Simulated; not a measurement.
# Ru12Br: the cost of one run

Program: an electronic-structure code. Level of theory: DFT PBEsol, scalar-relativistic, plane waves, PAW. These are calculated values, not measurements.

## (1) The system as given

Symmetry: Pmm2, No. 25, orthorhombic system. Conventional cell: a = 3.830 Å, b = 5.416 Å, c = 26.631 Å, α = 90.00°, β = 90.00°, γ = 90.00°. Ru (site symmetry m) has 7 Ru at 2.71 Å as nearest neighbours. Ru (site symmetry mm2) has 11 Ru at 2.71 Å as nearest neighbours. Ru (site symmetry m) has 12 Ru at 2.71 Å as nearest neighbours. Ru (site symmetry mm2) has 12 Ru at 2.71 Å as nearest neighbours. Ru (site symmetry m) is surrounded by 11 Ru at 2.71 Å. Ru (site symmetry mm2) is surrounded by 2 Br at 2.67 Å and 7 Ru at 2.71 Å. Only part of the 10 independent sites is listed.

Structure file:

```
CELL_PARAMETERS angstrom
5.41644 0.00000 0.00000
0.00000 3.83000 0.00000
0.00000 0.00000 26.63055
ATOMIC_POSITIONS crystal
Ru 0.25000 0.50000 0.33796
Ru 0.75000 0.50000 0.33796
Ru 0.00000 0.00000 0.38881
Ru 0.50000 0.00000 0.38881
Ru 0.25000 0.50000 0.43965
Ru 0.75000 0.50000 0.43965
Ru 0.00000 0.00000 0.49050
Ru 0.50000 0.00000 0.49050
Ru 0.25000 0.50000 0.54135
Ru 0.75000 0.50000 0.54135
Ru 0.00000 0.00000 0.59220
Ru 0.50000 0.00000 0.59220
Br 0.00000 0.50000 0.66204
```

Slab cut from the bulk at the bulk's listed lattice constants, lower half held.

## (2) Relaxing the atoms

input.yaml reads:

```yaml
crystal:
  lattice:
    - [5.41643794, 0.0, 0.0]
    - [0.0, 3.83, 0.0]
    - [0.0, 0.0, 26.6305476005]
  atoms:
    - { symbol: Ru, position: [0.25, 0.5, 0.3379577519] }
    - { symbol: Ru, position: [0.75, 0.5, 0.3379577519] }
    - { symbol: Ru, position: [0.0, 0.0, 0.3888057289] }
    - { symbol: Ru, position: [0.5, 0.0, 0.3888057289] }
    - { symbol: Ru, position: [0.25, 0.5, 0.4396537058] }
    - { symbol: Ru, position: [0.75, 0.5, 0.4396537058] }
    - { symbol: Ru, position: [0.0, 0.0, 0.4905016921] }
    - { symbol: Ru, position: [0.5, 0.0, 0.4905016921] }
    - { symbol: Ru, position: [0.25, 0.5, 0.541349669] }
    - { symbol: Ru, position: [0.75, 0.5, 0.541349669] }
    - { symbol: Ru, position: [0.0, 0.0, 0.592197646] }
    - { symbol: Ru, position: [0.5, 0.0, 0.592197646] }
    - { symbol: Br, position: [0.0, 0.5, 0.6620422481], spin: 1.0 }
basis:
  ecutwfc: 420.0
  fft_grid_basis: typed
kpoints:
  mp_grid: { grid: [5, 7, 1] }
hamiltonian:
  xc: pbesol
  pseudopotentials: { kind: paw }
scf:
  occupations: { method: gaussian, width: 0.1 }
output:
  forces: true
  eigenvalues: true
  populations: true
efield:
  axis: 3
  dipole_correction: true
  ramp_width: 0.04
magnetization:
  spin_polarized: true
relax:
  adjacent_minimum: "off"
  f_tol: 0.04
  max_steps: 40
  constraints: [{ sites: [0, 1, 2, 3, 4, 5] }]
```

Started as:

```
> dft run input.yaml --threads 4 --pin off --max-ram 8847MiB --backend cpu --events-out ev --progress --plain --runs-dir out
```

What time and memory should one allow on 4 threads of Arm Neoverse V2, shared host?

About 4.6 min, with a peak of 2.2 GiB.
